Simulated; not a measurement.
# AlGaH (quartet): correlated methods under varied settings at scale of all distances = 0.870, part 2 of 2

Gaussian basis; the settings change from run to run. The steps go on from the part before.

## (7) CCSD(T) on ROHF/def2-SVP

Contents of in.yaml:

```yaml
crystal:
  periodic: [false, false, false]
  atoms:
    - {symbol: Al, position_ang: [0.000000, 0.000000, 0.220893]}
    - {symbol: Ga, position_ang: [0.000000, 0.000000, -1.818039]}
    - {symbol: H, position_ang: [0.000000, 0.000000, 1.597146]}
basis:
  gaussian: {orbitals: def2-SVP}
magnetization: {spin_polarized: false, initial_magnetization: 3}
correlation: {method: ccsd_t, electrons: valence, diis_vectors: 12}
scf: {lower_state_search: off}
```

On the command line:

```
$ dft run in.yaml --threads 1 --pin off --events-out ev --progress --plain --max-ram 2393MiB
```

What it wrote:

```text
Functional definition: HF
  name "HF"
  cite "Fock, Z. Phys. 61, 126 (1930) doi:10.1007/BF01340294"
  parent pbe
  exchange = exact_x
  correlation = 0
these checks for a lower state are left out or cut short: stability, starts, cluster_reference, orbital_swaps, neighbouring_geometries, increment
530 factors; integrals over basis functions are off by at most 9.6e-4 eV
mean field evaluation 1: about -58920.2786 eV, gradient 7.6e0 eV
mean field evaluation 2: about -58920.2848 eV, gradient 7.6e0 eV
mean field evaluation 4: about -58921.1321 eV, gradient 2.0e0 eV
mean field evaluation 8: about -58921.1733 eV, gradient 2.8e-1 eV
mean field evaluation 16: about -58921.1779 eV, gradient 1.6e-6 eV
mean field -58921.17790444 eV, -2165.3133497794 hartree, gradient 1.6e-6 eV, S^2 3.750000; 0 other end points of the search recorded, 0 dependent functions left out
14 core orbitals not correlated: weight in the atoms' cores, before any rotation towards them, 1.000 or more for the frozen orbitals, at most 0.000 for the correlated occupied ones
reference -58921.17790444 eV, -2165.3133497794 hartree; 10, 7 occupied and 31, 34 virtual orbitals, 530 factors
second order -6.33690534 eV of doubles, -0.04682726 eV of singles
cycle   1  -6.22798304 eV  change    1.6e-1 eV  update   8.4e-2
cycle   2  -6.53797765 eV  change   -3.1e-1 eV  update   3.1e-2
cycle   3  -6.58250376 eV  change   -4.5e-2 eV  update   1.6e-2
cycle   4  -6.58107460 eV  change    1.4e-3 eV  update   6.5e-3
cycle   5  -6.58497138 eV  change   -3.9e-3 eV  update   2.7e-3
cycle   6  -6.58491441 eV  change    5.7e-5 eV  update   1.0e-3
cycle   7  -6.58478636 eV  change    1.3e-4 eV  update   3.0e-4
cycle   8  -6.58494053 eV  change   -1.5e-4 eV  update   1.1e-4
cycle   9  -6.58495800 eV  change   -1.7e-5 eV  update   3.8e-5
cycle  10  -6.58493992 eV  change    1.8e-5 eV  update   1.5e-5
perturbative correction -0.24705158 eV, -0.0090789783 hartree
Total energy: -58928.00989595 eV, -2165.5644208363 hartree
Checks for a lower state left out: stability, starts, cluster_reference, orbital_swaps, neighbouring_geometries, increment
```

It took 1.3 s on 1 thread of Arm Neoverse V2, shared host.

From the report: correlation -6.8320 eV; T1 0.018; largest double amplitude 0.06.

## (8) CISD/6-31G

Contents of in.yaml:

```yaml
crystal:
  periodic: [false, false, false]
  atoms:
    - {symbol: Al, position_ang: [0.000000, 0.000000, 0.220893]}
    - {symbol: Ga, position_ang: [0.000000, 0.000000, -1.818039]}
    - {symbol: H, position_ang: [0.000000, 0.000000, 1.597146]}
basis:
  gaussian: {orbitals: 6-31G}
magnetization: {spin_polarized: false, initial_magnetization: 3}
correlation: {active_space: {ras: {orbitals: [7, 3, 20], electrons: 17, max_holes: 2, max_particles: 2}, fixed_orbitals: true}}
```

Launched as before.

What it wrote:

```text
Functional definition: HF
  name "HF"
  cite "Fock, Z. Phys. 61, 126 (1930) doi:10.1007/BF01340294"
  parent pbe
  exchange = exact_x
  correlation = 0
420 factors; integrals over basis functions are off by at most 1.2e-4 eV
mean field evaluation 1: about -58919.2835 eV, gradient 7.0e0 eV
mean field evaluation 2: about -58919.3186 eV, gradient 7.0e0 eV
mean field evaluation 4: about -58920.1643 eV, gradient 1.8e0 eV
mean field evaluation 8: about -58920.2225 eV, gradient 2.6e-1 eV
mean field evaluation 16: about -58920.2257 eV, gradient 9.0e-7 eV
mean field -58920.22573959 eV, -2165.2783583663 hartree, gradient 9.0e-7 eV, S^2 3.750000; 0 other end points of the search recorded, 0 dependent functions left out
reference -58920.22573959 eV, -2165.2783583663 hartree; 24, 21 occupied and 20, 23 virtual orbitals, 420 factors
state -58925.74098209 eV, -2165.4810397901 hartree
Total energy: -58925.74098209 eV, -2165.4810397901 hartree
```

Wall time 12 s (1 thread of Arm Neoverse V2, shared host).

From the report: 65,356 determinants.

## (9) CCSD(T) on ROHF/6-31G

in.yaml, as its differences from that of step 8:

```diff
@@ -9,2 +9,3 @@
 magnetization: {spin_polarized: false, initial_magnetization: 3}
-correlation: {active_space: {ras: {orbitals: [7, 3, 20], electrons: 17, max_holes: 2, max_particles: 2}, fixed_orbitals: true}}
+correlation: {method: ccsd_t, electrons: outside_noble_gas, diis_vectors: 12}
+output: {forces: true}
```

Launched as before.

What it wrote:

```text
Functional definition: HF
  name "HF"
  cite "Fock, Z. Phys. 61, 126 (1930) doi:10.1007/BF01340294"
  parent pbe
  exchange = exact_x
  correlation = 0
420 factors; integrals over basis functions are off by at most 1.2e-4 eV
mean field evaluation 1: about -58919.2835 eV, gradient 7.0e0 eV
mean field evaluation 2: about -58919.3186 eV, gradient 7.0e0 eV
mean field evaluation 4: about -58920.1643 eV, gradient 1.8e0 eV
mean field evaluation 8: about -58920.2225 eV, gradient 2.6e-1 eV
mean field evaluation 16: about -58919.2835 eV, gradient 7.0e0 eV
mean field evaluation 32: about -58917.3000 eV, gradient 7.8e-3 eV
mean field evaluation 64: about -58917.3000 eV, gradient 4.6e-3 eV
mean field -58920.22573959 eV, -2165.2783583663 hartree, gradient 9.0e-7 eV, S^2 3.750000; 2 other end points of the search recorded, 0 dependent functions left out
mean field evaluation 96: about -58920.2886 eV, gradient 3.1e-4 eV
determinant -58920.22573959 eV, -2165.2783583663 hartree, with singles and doubles -58921.93023148 eV, -2165.3409972880 hartree
determinant -58917.30003642 eV, -2165.1708407582 hartree, with singles and doubles -58918.70280022 eV, -2165.2223913768 hartree
19 core orbitals not correlated: weight in the atoms' cores, before any rotation towards them, 0.995 or more for the frozen orbitals, at most 0.002 for the correlated occupied ones
reference -58920.22573959 eV, -2165.2783583663 hartree; 5, 2 occupied and 20, 23 virtual orbitals, 420 factors
second order -1.19995814 eV of doubles, -0.02935086 eV of singles
cycle   1  -1.70451856 eV  change   -5.9e-2 eV  update   1.2e-2
cycle   2  -1.70843681 eV  change   -3.9e-3 eV  update   4.1e-3
cycle   3  -1.71009915 eV  change   -1.7e-3 eV  update   1.3e-3
cycle   4  -1.71061159 eV  change   -5.1e-4 eV  update   4.8e-4
cycle   5  -1.71080093 eV  change   -1.9e-4 eV  update   2.1e-4
cycle   6  -1.71087995 eV  change   -7.9e-5 eV  update   7.6e-5
cycle   7  -1.71090929 eV  change   -2.9e-5 eV  update   2.4e-5
cycle   8  -1.71091479 eV  change   -5.5e-6 eV  update   6.7e-6
cycle   9  -1.71091643 eV  change   -1.6e-6 eV  update   2.4e-6
cycle  10  -1.71091705 eV  change   -6.2e-7 eV  update   8.7e-7
perturbative correction -0.03637556 eV, -0.0013367773 hartree
the calculation of the forces begins
Total energy: -58921.97303220 eV, -2165.3425701855 hartree
Atom 0 at     0.000000     0.000000     0.220893 Å, force    -0.000000    -0.000000     1.557923 eV/Å
Atom 1 at     0.000000     0.000000    -1.818039 Å, force    -0.000000    -0.000000    -6.294734 eV/Å
Atom 2 at     0.000000     0.000000     1.597146 Å, force     0.000000     0.000000     4.736811 eV/Å
Dipole moment:    -0.000000    -0.000000     0.023076 e Å
```

It took 1.9 s on 1 thread of Arm Neoverse V2, shared host.

From the report: correlation -1.7473 eV; T1 0.026; largest double amplitude 0.07.

## (10) BCCD on UHF/6-31G

Contents of in.yaml:

```yaml
crystal:
  periodic: [false, false, false]
  atoms:
    - {symbol: Al, position_ang: [0.000000, 0.000000, 0.220893]}
    - {symbol: Ga, position_ang: [0.000000, 0.000000, -1.818039]}
    - {symbol: H, position_ang: [0.000000, 0.000000, 1.597146]}
basis:
  gaussian: {orbitals: 6-31G}
magnetization: {spin_polarized: true, initial_magnetization: 3}
correlation: {method: bccd, electrons: valence}
scf: {lower_state_search: off}
```

Same command.

What it wrote:

```text
Functional definition: HF
  name "HF"
  cite "Fock, Z. Phys. 61, 126 (1930) doi:10.1007/BF01340294"
  parent pbe
  exchange = exact_x
  correlation = 0
these checks for a lower state are left out or cut short: stability, starts, cluster_reference, orbital_swaps, neighbouring_geometries, increment
420 factors; integrals over basis functions are off by at most 1.2e-4 eV
mean field evaluation 1: about -58919.3086 eV, gradient 6.1e0 eV
mean field evaluation 2: about -58919.3527 eV, gradient 6.1e0 eV
mean field evaluation 4: about -58920.2054 eV, gradient 1.8e0 eV
mean field evaluation 8: about -58920.2878 eV, gradient 1.4e-1 eV
mean field -58920.28858944 eV, -2165.2806680561 hartree, gradient 9.8e-6 eV, S^2 3.759604; 0 other end points of the search recorded, 0 dependent functions left out
14 core orbitals not correlated: weight in the atoms' cores, before any rotation towards them, 1.000 or more for the frozen orbitals, at most 0.000 for the correlated occupied ones
reference -58920.28858944 eV, -2165.2806680561 hartree; 10, 7 occupied and 20, 23 virtual orbitals, 420 factors
second order -5.84034093 eV of doubles, -0.00000000 eV of singles
cycle   1  -5.55906669 eV  change    2.8e-1 eV  update   6.8e-2
cycle   2  -5.82435797 eV  change   -2.7e-1 eV  update   3.0e-2
cycle   3  -5.85011384 eV  change   -2.6e-2 eV  update   1.7e-2
cycle   4  -5.84041513 eV  change    9.7e-3 eV  update   7.8e-3
cycle   5  -5.84817087 eV  change   -7.8e-3 eV  update   3.3e-3
cycle   6  -5.84769934 eV  change    4.7e-4 eV  update   1.1e-3
cycle   7  -5.84740405 eV  change    3.0e-4 eV  update   2.9e-4
cycle   8  -5.84745000 eV  change   -4.6e-5 eV  update   1.1e-4
cycle   9  -5.84748667 eV  change   -3.7e-5 eV  update   3.2e-5
cycle  10  -5.84745737 eV  change    2.9e-5 eV  update   1.0e-5
cycle  11  -5.84746670 eV  change   -9.3e-6 eV  update   3.6e-6
Total energy: -58926.13605614 eV, -2165.4955584936 hartree
Checks for a lower state left out: stability, starts, cluster_reference, orbital_swaps, neighbouring_geometries, increment
```

Run time: 0.84 s. Hardware: 1 thread of Arm Neoverse V2, shared host.

From the report: ⟨S²⟩ of the determinant 3.760 (pure quartet: 3.75); correlation -5.8475 eV; largest double amplitude 0.07.

## (11) All runs side by side

Where basis and cores are those of an earlier FCI/6-31G run (-58921.9896 eV), and the state is the same kind, the miss against it is given.

| level | correlated | functions | energy (eV) | from FCI (meV) | time |
| --- | --- | --- | --- | --- | --- |
| MP2 on UHF/6-31G | all | 44 | -58927.5433 |  | 1.5 s |
| HF/STO-3G |  | 28 | -58246.7480 |  | 0.6 s |
| CASSCF(5,4)/6-31G |  | 44 | -58920.2257 | 1763.8 | 1.5 s |
| BCCD(T) on UHF/STO-3G | all | 28 | -58248.3939 |  | 1.5 s |
| MP2 on UHF/6-31G | outside noble gas | 44 | -58921.4592 | 530.3 | 0.6 s |
| CCSD(T) on ROHF/def2-SVP | valence | 55 | -58928.0099 |  | 1.3 s |
| CISD/6-31G | valence | 44 | -58925.7410 |  | 12 s |
| CCSD(T) on ROHF/6-31G | outside noble gas | 44 | -58921.9730 | 16.5 | 1.9 s |
| BCCD on UHF/6-31G | valence | 44 | -58926.1361 |  | 0.84 s |

## (12) Outcome

The summary covers parts 1 to 2.

| quantity | value |
| --- | --- |
| runs | 9 |
| quickest | HF/STO-3G, 0.6 s |
| slowest | CISD/6-31G, 12 s |

Total energies in different bases, with other cores or another treatment of relativity can't be set against each other. CISD/6-31G took 19 times as long as HF/STO-3G; the jobs differ in more than the method. Among the correlated runs with a miss given, it spans +17 to +530 meV. Hartree-Fock, CASSCF and CASCI lack dynamic correlation by design.
